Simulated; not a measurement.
# Al2O3: energy over two strains, part 3 of 4

Aim: map the energy of Al₂O₃ (Cmc2_1, No. 36; 10 atoms in the cell) over two coordinates, and find its wells, ridges and stiffness.

DFT PBE, scalar-relativistic, plane waves, PAW. Earlier steps stand in the parts before.

**4. The zero of the map**

Input file input.yaml:

```yaml
crystal:
  lattice:
    - [4.8734932269, -2.7888017443, 0.0]
    - [4.8734932269, 2.7888017443, 0.0]
    - [0.0, 0.0, 4.9892140785]
  atoms:
    - { symbol: Al, position: [0.9912209832, 0.6720486692, 0.9318866419] }
    - { symbol: Al, position: [0.3279513308, 0.0087790168, 0.9318866419] }
    - { symbol: Al, position: [0.6720486692, 0.9912209832, 0.4318866419] }
    - { symbol: Al, position: [0.0087790168, 0.3279513308, 0.4318866419] }
    - { symbol: O, position: [0.7833406966, 0.2166593034, 0.4862095676] }
    - { symbol: O, position: [0.896951133, 0.6583411884, 0.5888785743] }
    - { symbol: O, position: [0.3416588116, 0.103048867, 0.5888785743] }
    - { symbol: O, position: [0.6583411884, 0.896951133, 0.0888785743] }
    - { symbol: O, position: [0.103048867, 0.3416588116, 0.0888785743] }
    - { symbol: O, position: [0.2166593034, 0.7833406966, 0.9862095676] }
basis:
  ecutwfc: 520.0
kpoints:
  mp_grid: { grid: [6, 6, 6] }
hamiltonian:
  xc: pbe
  pseudopotentials: { kind: paw, paw: { folder: soft_1 } }
scf:
  occupations: { method: gaussian, width: 0.05 }
output:
  forces: true
  stress: true
  eigenvalues: true
  write_density: true
  write_potential: true
  elf: true
  volumetric_format: npy
```

On the command line:

```console
$ dft run input.yaml --threads 4 --pin off --max-ram 8192MiB --backend cpu --events-out ev --progress --plain --runs-dir out
```

Output:

```text
Warning: RAYON_NUM_THREADS=4 ignored (pool sized by the plan → 4); use --threads N
Engine: dft, x86_64-unknown-linux-gnu
Pseudopotentials: kind: paw
Pseudopotential: Al, paw, valence charge 3, recommended cutoff 420 eV (normal), <dir>
Pseudopotential: O, paw, valence charge 6, recommended cutoff 420 eV (normal), <dir>
Functional definition: PBE
  parameter kappa = 0.804
  parameter beta = 0.06672455060314922
  exchange = pbe_x(kappa = kappa, mu = beta*pi^2/3)
  correlation = pbe_c(beta = beta)
Crystal: 10 atoms, lattice volume = 135.619 Å³
Basis set: ecut = 520 eV, 3639 PW (Γ), exchange–correlation on 90×90×80 points (8 copies of the dense FFT grid, shifted against one another)
Bands: 34, of which v1, the nominal top of the filled ones, is band 24 counted from 1 (23 counted from 0)
Symmetry: 4 space group operations
Space group: Cmc21 (ITA 36), of the structure as read, at distance tolerance 5.1e-5 Å
k-points: 52 of 216 (time reversal used)
Non-local potential: Al, projectors of the file, l = 0: 2, l = 1: 2, l = 2: 1
Non-local potential: O, projectors of the file, l = 0: 2, l = 1: 2, l = 2: 1
PAW form: soft (Blöchl's): semilocal exchange-correlation on the pseudo side does not see the compensation charge
PAW one-centre angular grid: Al, 110 points (default); XC on 64 Gauss nodes
PAW one-centre angular grid: O, 110 points (default); XC on 64 Gauss nodes
Initial density: superposition of atomic densities (chi_scale 0.1, normalization cell, long waves kept (reshape's long-wave potential 0.01 eV rms))
Initial wavefunctions: pseudopotential atomic-orbital guess
Functional: x = pbe(κ = 0.804, μ = 0.2195149727645171), c = pbe(β = 0.06672455060314922)
SCF iter   1: F=—  HF=-5574.886875 eV  |F-HF|=—  |Δ(HF+E_count)|=         —  Δρ=1.23e-1  dr2=2.12e1  ethr=3.10e-3  ⟨swp⟩=6.4  Hψ=8393  notcnv=0  defer=16
preconditioner: auto → Resta (q_TF=auto, 2.295 Å⁻¹)  ε∞=2.8  [insulator: Δε(μ)=5.952 eV  Ē_g=16.616 eV  σ=0.050 eV  W_gap=1.00  n_scr=26 (ndim 8)  ℏωp=22.1 eV  f_vac=0.041  D(μ)=0.00/eV (n_scr^D=0)  ε∞_Penn≈2.8]
SCF iter   2: F=—  HF=-5569.373809 eV  |F-HF|=—  |Δ(HF+E_count)|=    5.51e0  Δρ=4.69e-2  dr2=1.25e0  ethr=3.10e-3  ⟨swp⟩=3.2  Hψ=4411  notcnv=0  defer=146
SCF iter   3: F=—  HF=-5569.211423 eV  |F-HF|=—  |Δ(HF+E_count)|=   1.62e-1  Δρ=2.13e-2  dr2=4.21e-1  ethr=2.61e-3  ⟨swp⟩=2.0  Hψ=2567  notcnv=0  defer=143
SCF iter   4: F=—  HF=-5569.238285 eV  |F-HF|=—  |Δ(HF+E_count)|=   2.69e-2  Δρ=1.14e-2  dr2=1.30e-1  ethr=8.77e-4  ⟨swp⟩=2.6  Hψ=2697  notcnv=0  defer=143
SCF iter   5: F=—  HF=-5569.224202 eV  |F-HF|=—  |Δ(HF+E_count)|=   1.41e-2  Δρ=1.97e-3  dr2=6.03e-3  ethr=2.70e-4  ⟨swp⟩=3.0  Hψ=3603  notcnv=0  defer=143
SCF iter   6: F=—  HF=-5569.228857 eV  |F-HF|=—  |Δ(HF+E_count)|=   4.66e-3  Δρ=4.11e-4  dr2=2.07e-4  ethr=1.26e-5  ⟨swp⟩=2.0  Hψ=2964  notcnv=0  defer=143
SCF iter   7: F=—  HF=-5569.229138 eV  |F-HF|=—  |Δ(HF+E_count)|=   2.81e-4  Δρ=4.52e-5  dr2=6.42e-6  ethr=4.31e-7  ⟨swp⟩=2.0  Hψ=2614  notcnv=0  defer=143
SCF iter   8: F=—  HF=-5569.229045 eV  |F-HF|=—  |Δ(HF+E_count)|=   9.30e-5  Δρ=9.09e-6  dr2=1.54e-7  ethr=1.34e-8  ⟨swp⟩=2.0  Hψ=2697  notcnv=0  defer=143
SCF iter   9: F=-5569.229046 eV  HF=-5569.229046 eV  |F-HF|=8.54e-9  |Δ(HF+E_count)|=   3.35e-7  Δρ=1.74e-6  dr2=5.45e-9  ethr=2.08e-10  ⟨swp⟩=16.8  Hψ=13707  notcnv=0
SCF 1 converged in 9 iterations: F = -5569.229046 eV  dr2 = 5.45e-9
SCF converged after 9 iterations
Free energy (F): -5569.229046 eV
Harris-Foulkes:  -5569.229046 eV  (|F-HF|=8.54e-9)
Internal energy: -5569.229046 eV  (E = F + TS)
E sigma→0 (E₀):  -5569.229046 eV
Fermi energy:    4.500955 eV
--- Per-component energies (eV) ---
  E_band       = -186.760261
  E_kinetic    = 1123.527592
  E_local      = -2972.519075  (includes V_loc(G=0)·N_el)
  E_nonlocal   = 354.753737
  E_hartree    = 1128.996971
  E_xc         = -585.192880
  E_vxc        = -670.770183  (∫ρ·V_xc dr)
  E_paw        = -2858.953128  (= ΣΔE_a)
  E_vpaw       = -279.746324  (= ΣTr[D̂ρ^β])
  E_aug_tail   = 0.001291  (compensation charges beyond the density's cutoff)
  E_ewald      = -1759.843554
  E_smearing   = -0.000000  (= −TS)
  E_closure    = -0.000000  (closes the sum)
  Σ components = -5569.229046   (vs F -5569.229046, Δ=0.00e0)
--- Forces (eV/Å), atoms counted from 1 ---
  atom   1  Al    -0.00415754    -0.00341581    -0.00281589
  atom   2  Al     0.00415754    -0.00341581    -0.00281589
  atom   3  Al    -0.00415754     0.00341581    -0.00281589
  atom   4  Al     0.00415754     0.00341581    -0.00281589
  atom   5  O      0.00000000    -0.00114470     0.00383337
  atom   6  O      0.00097428    -0.00005050     0.00090114
  atom   7  O     -0.00097428    -0.00005050     0.00090114
  atom   8  O      0.00097428     0.00005050     0.00090114
  atom   9  O     -0.00097428     0.00005050     0.00090114
  atom  10  O      0.00000000     0.00114470     0.00383337
  max |Σ_I F_I| component: 7.74e-6 eV/Å
--- Stress (GPa, compression-positive) ---
        0.017724       0.000000       0.000000
        0.000000       0.000235       0.000000
        0.000000       0.000000      -0.009317
  P = ⅓ Tr σ = 0.0029 GPa (0.029 kbar)
--- Band table (eV; the first three rows and the last of 52) ---
  k-point 0: bands = ["-16.0248", "-14.9664", "-14.9440", "-14.8344", "-13.3260", "-13.2992", "-3.5501", "-3.3429", "-3.3189", "-2.0066", "-1.7009", "-1.4976", "-0.6200", "-0.5978", "-0.4747", "-0.0573", "0.7509", "0.7673", "0.9414", "1.0227", "1.6009", "1.9678", "2.3970", "2.4160", "6.5859", "11.0134", "11.0388", "11.4031", "11.6299", "11.7443", "12.2855", "12.3185", "12.6806", "12.7484"]
  k-point 1: bands = ["-15.9624", "-15.0296", "-14.9552", "-14.8407", "-13.3221", "-13.2976", "-3.4964", "-3.4798", "-3.3424", "-1.9089", "-1.4632", "-1.4335", "-0.6684", "-0.5715", "-0.4865", "-0.2665", "0.7654", "0.7767", "0.8754", "0.9064", "1.7023", "1.9581", "2.3766", "2.3888", "6.9653", "10.8057", "11.0815", "11.1443", "11.3690", "11.8422", "11.9395", "12.1630", "12.6493", "12.9613"]
  k-point 2: bands = ["-15.7860", "-15.2510", "-14.9263", "-14.8600", "-13.3124", "-13.2970", "-3.7503", "-3.7178", "-2.7666", "-1.6676", "-1.4288", "-1.1154", "-0.8411", "-0.8383", "-0.6523", "-0.3014", "0.7503", "0.7662", "0.7839", "0.8226", "1.8886", "1.9797", "2.3233", "2.3295", "7.8726", "10.0332", "10.5611", "10.8172", "11.2499", "11.7191", "11.7833", "12.5098", "12.6246", "13.1948"]
  k-point 51: bands = ["-15.4750", "-15.4750", "-14.9069", "-14.9069", "-13.3834", "-13.3834", "-3.4787", "-3.4787", "-2.2557", "-2.2557", "-1.0787", "-1.0787", "-0.7662", "-0.7662", "-0.5470", "-0.5470", "0.1332", "0.1332", "1.1058", "1.1058", "1.7156", "1.7156", "2.2116", "2.2116", "9.9264", "9.9264", "10.4091", "10.4091", "10.8203", "10.8203", "12.1572", "12.1572", "13.2752", "13.2752"]
```

Run time: 8.6 s. Hardware: 4 threads of Intel Xeon Gold 6455B (Sapphire Rapids), shared host; peak memory 0.65 GiB.

Axes a, b and c in the maps are those of this run's conventional cell (a, b, c = 9.747, 5.578, 4.989 Å).

Density in a lattice plane of the grid's cell (edges 9.75 and 5.58 Å, at 0.089 of the third edge), which holds O.

Values in e/Å³, 6 rows by 12 columns:
```
2.11 0.42 0.11 0.21 0.09 0.02 0.01 0.02 0.09 0.21 0.11 0.42
0.65 0.18 0.26 4.50 1.90 0.07 0.01 0.07 1.90 4.50 0.26 0.18
0.02 0.01 0.10 1.12 0.70 0.09 0.09 0.09 0.70 1.12 0.10 0.01
0.01 0.02 0.09 0.21 0.11 0.42 2.11 0.42 0.11 0.21 0.09 0.02
0.01 0.07 1.90 4.50 0.26 0.18 0.65 0.18 0.26 4.50 1.90 0.07
0.09 0.09 0.70 1.12 0.10 0.01 0.02 0.01 0.10 1.12 0.70 0.09
```
Columns run along the first of these edges and rows up along the second, over one cell in 12 and 6 even steps from the bottom left corner. Atoms in the plane (fractional): O at (0.28, 0.62), O at (0.78, 0.12), O at (0.22, 0.12), O at (0.72, 0.62).

ELF in the same plane.

Ten even steps from '0' (0.00) to '9' (0.83):
```
874135410000000001453147
998201232100000123210289
998228998510001589982289
984159879710001797895148
641059769710001796795014
000038999301310399983000
000001453147874135410000
000123210289998201232100
001589982289998228998510
001797895148984159879710
001796795014641059769710
310399983000000038999301
```
Columns run along the first of these edges and rows up along the second, over one cell in 24 and 12 even steps from the bottom left corner. Atoms in the plane (fractional): O at (0.28, 0.62), O at (0.78, 0.12), O at (0.22, 0.12), O at (0.72, 0.62).

Both are smooth fields of the valence electrons: close to the nuclei they are not physical.

Outside the cores ELF peaks at 0.86 in the shell around O, 0.7 Å from O; 0.86 on the O–Al line, 0.7 Å from O.

**5. The grid**

The energy is mapped over two homogeneous strains (x along [1 0 0], y along [0 1 0], z along [0 0 1] of the conventional cell).

The axes are (1) engineering shear strain xy: 9 values from −30.0 %; (2) equal normal strain along x and y: 9 values from −15.00 %.

Nothing else is relaxed (fractional coordinates fixed). Energies count from the relaxed crystal. Points are written as (first, second).

Below, 8 of the grid's runs; all are launched alike.

**6. Point (−22.5 %, 15.00 %)**

Changes to input.yaml since step 4:

```diff
@@ -2,4 +2,4 @@
   lattice:
-    - [4.8734932269, -2.7888017443, 0.0]
-    - [4.8734932269, 2.7888017443, 0.0]
+    - [5.9182574072, -3.755389994, 0.0]
+    - [5.2907770147, 2.6588540179, 0.0]
     - [0.0, 0.0, 4.9892140785]
@@ -29,5 +29 @@
   eigenvalues: true
-  write_density: true
-  write_potential: true
-  elf: true
-  volumetric_format: npy
```

On the command line:

```console
$ dft run input.yaml --threads 4 --pin off --max-ram 8192MiB --backend cpu --events-out ev --progress --plain --runs-dir out
```

Output (excerpt; [...] marks lines left out):

```text
Warning: RAYON_NUM_THREADS=4 ignored (pool sized by the plan → 4); use --threads N
[...]
Pseudopotentials: kind: paw
Pseudopotential: Al, paw, valence charge 3, recommended cutoff 420 eV (normal), <dir>
Pseudopotential: O, paw, valence charge 6, recommended cutoff 420 eV (normal), <dir>
Functional definition: PBE
[...]
Crystal: 10 atoms, lattice volume = 177.640 Å³
[...]
  atom   5  O      0.48621331    -1.13608580    -0.60030769
  atom   6  O     -0.15894043    -0.01456655     0.09960443
  atom   7  O      0.16762651     0.12819357    -0.06966424
  atom   8  O     -0.16762651    -0.12819357    -0.06966424
[...]
--- Stress (GPa, compression-positive) ---
      -33.656995       8.465621       0.000000
        8.465630     -20.263234       0.000000
        0.000000       0.000000      -9.384175
  P = ⅓ Tr σ = -21.1015 GPa (-211.015 kbar)
--- Band table (eV; the first three rows and the last of 80) ---
[...]
```

Wall time 8.7 s (4 threads of Intel Xeon Gold 6455B (Sapphire Rapids), shared host); peak memory 0.87 GiB.

On the map this point reads 579 meV/atom.

**7. The run at (−22.5 %, −15.00 %)**

Changes to input.yaml since step 6:

```diff
@@ -2,4 +2,4 @@
   lattice:
-    - [5.9182574072, -3.755389994, 0.0]
-    - [5.2907770147, 2.6588540179, 0.0]
+    - [4.4562094391, -2.9187494707, 0.0]
+    - [3.8287290466, 1.8222134946, 0.0]
     - [0.0, 0.0, 4.9892140785]
```

On the command line:

```console
$ dft run input.yaml --threads 4 --pin off --max-ram 8192MiB --backend cpu --events-out ev --progress --plain --runs-dir out
```

Output (excerpt; [...] marks lines left out):

```text
[...]
SCF converged after 9 iterations
Free energy (F): -5552.824766 eV
[...]
E sigma→0 (E₀):  -5552.824766 eV
Fermi energy:    8.378257 eV
[...]
--- Forces (eV/Å), atoms counted from 1 ---
  atom   1  Al     2.73438514    11.42565989    -8.97454703
  atom   2  Al    15.21415645    -7.63841369    -7.21964027
  atom   3  Al   -15.21415645     7.63841369    -7.21964027
[...]
  atom   5  O     12.66236664     4.28755510     3.29704163
  atom   6  O      5.69598631     1.83097647    12.50876297
  atom   7  O     -0.04049843    -1.65670188     0.38835245
  atom   8  O      0.04049843     1.65670188     0.38835245
[...]
--- Stress (GPa, compression-positive) ---
      176.078727      40.831111       0.000000
       40.831113     117.010018       0.000000
        0.000000       0.000000      46.190959
  P = ⅓ Tr σ = 113.0932 GPa (1130.932 kbar)
--- Band table (eV; the first three rows and the last of 80) ---
[...]
```

Wall time 5.7 s (4 threads of Intel Xeon Gold 6455B (Sapphire Rapids), shared host); peak memory 0.61 GiB.

On the map this point reads 1640 meV/atom.

(Part 3 of 4 ends here.)
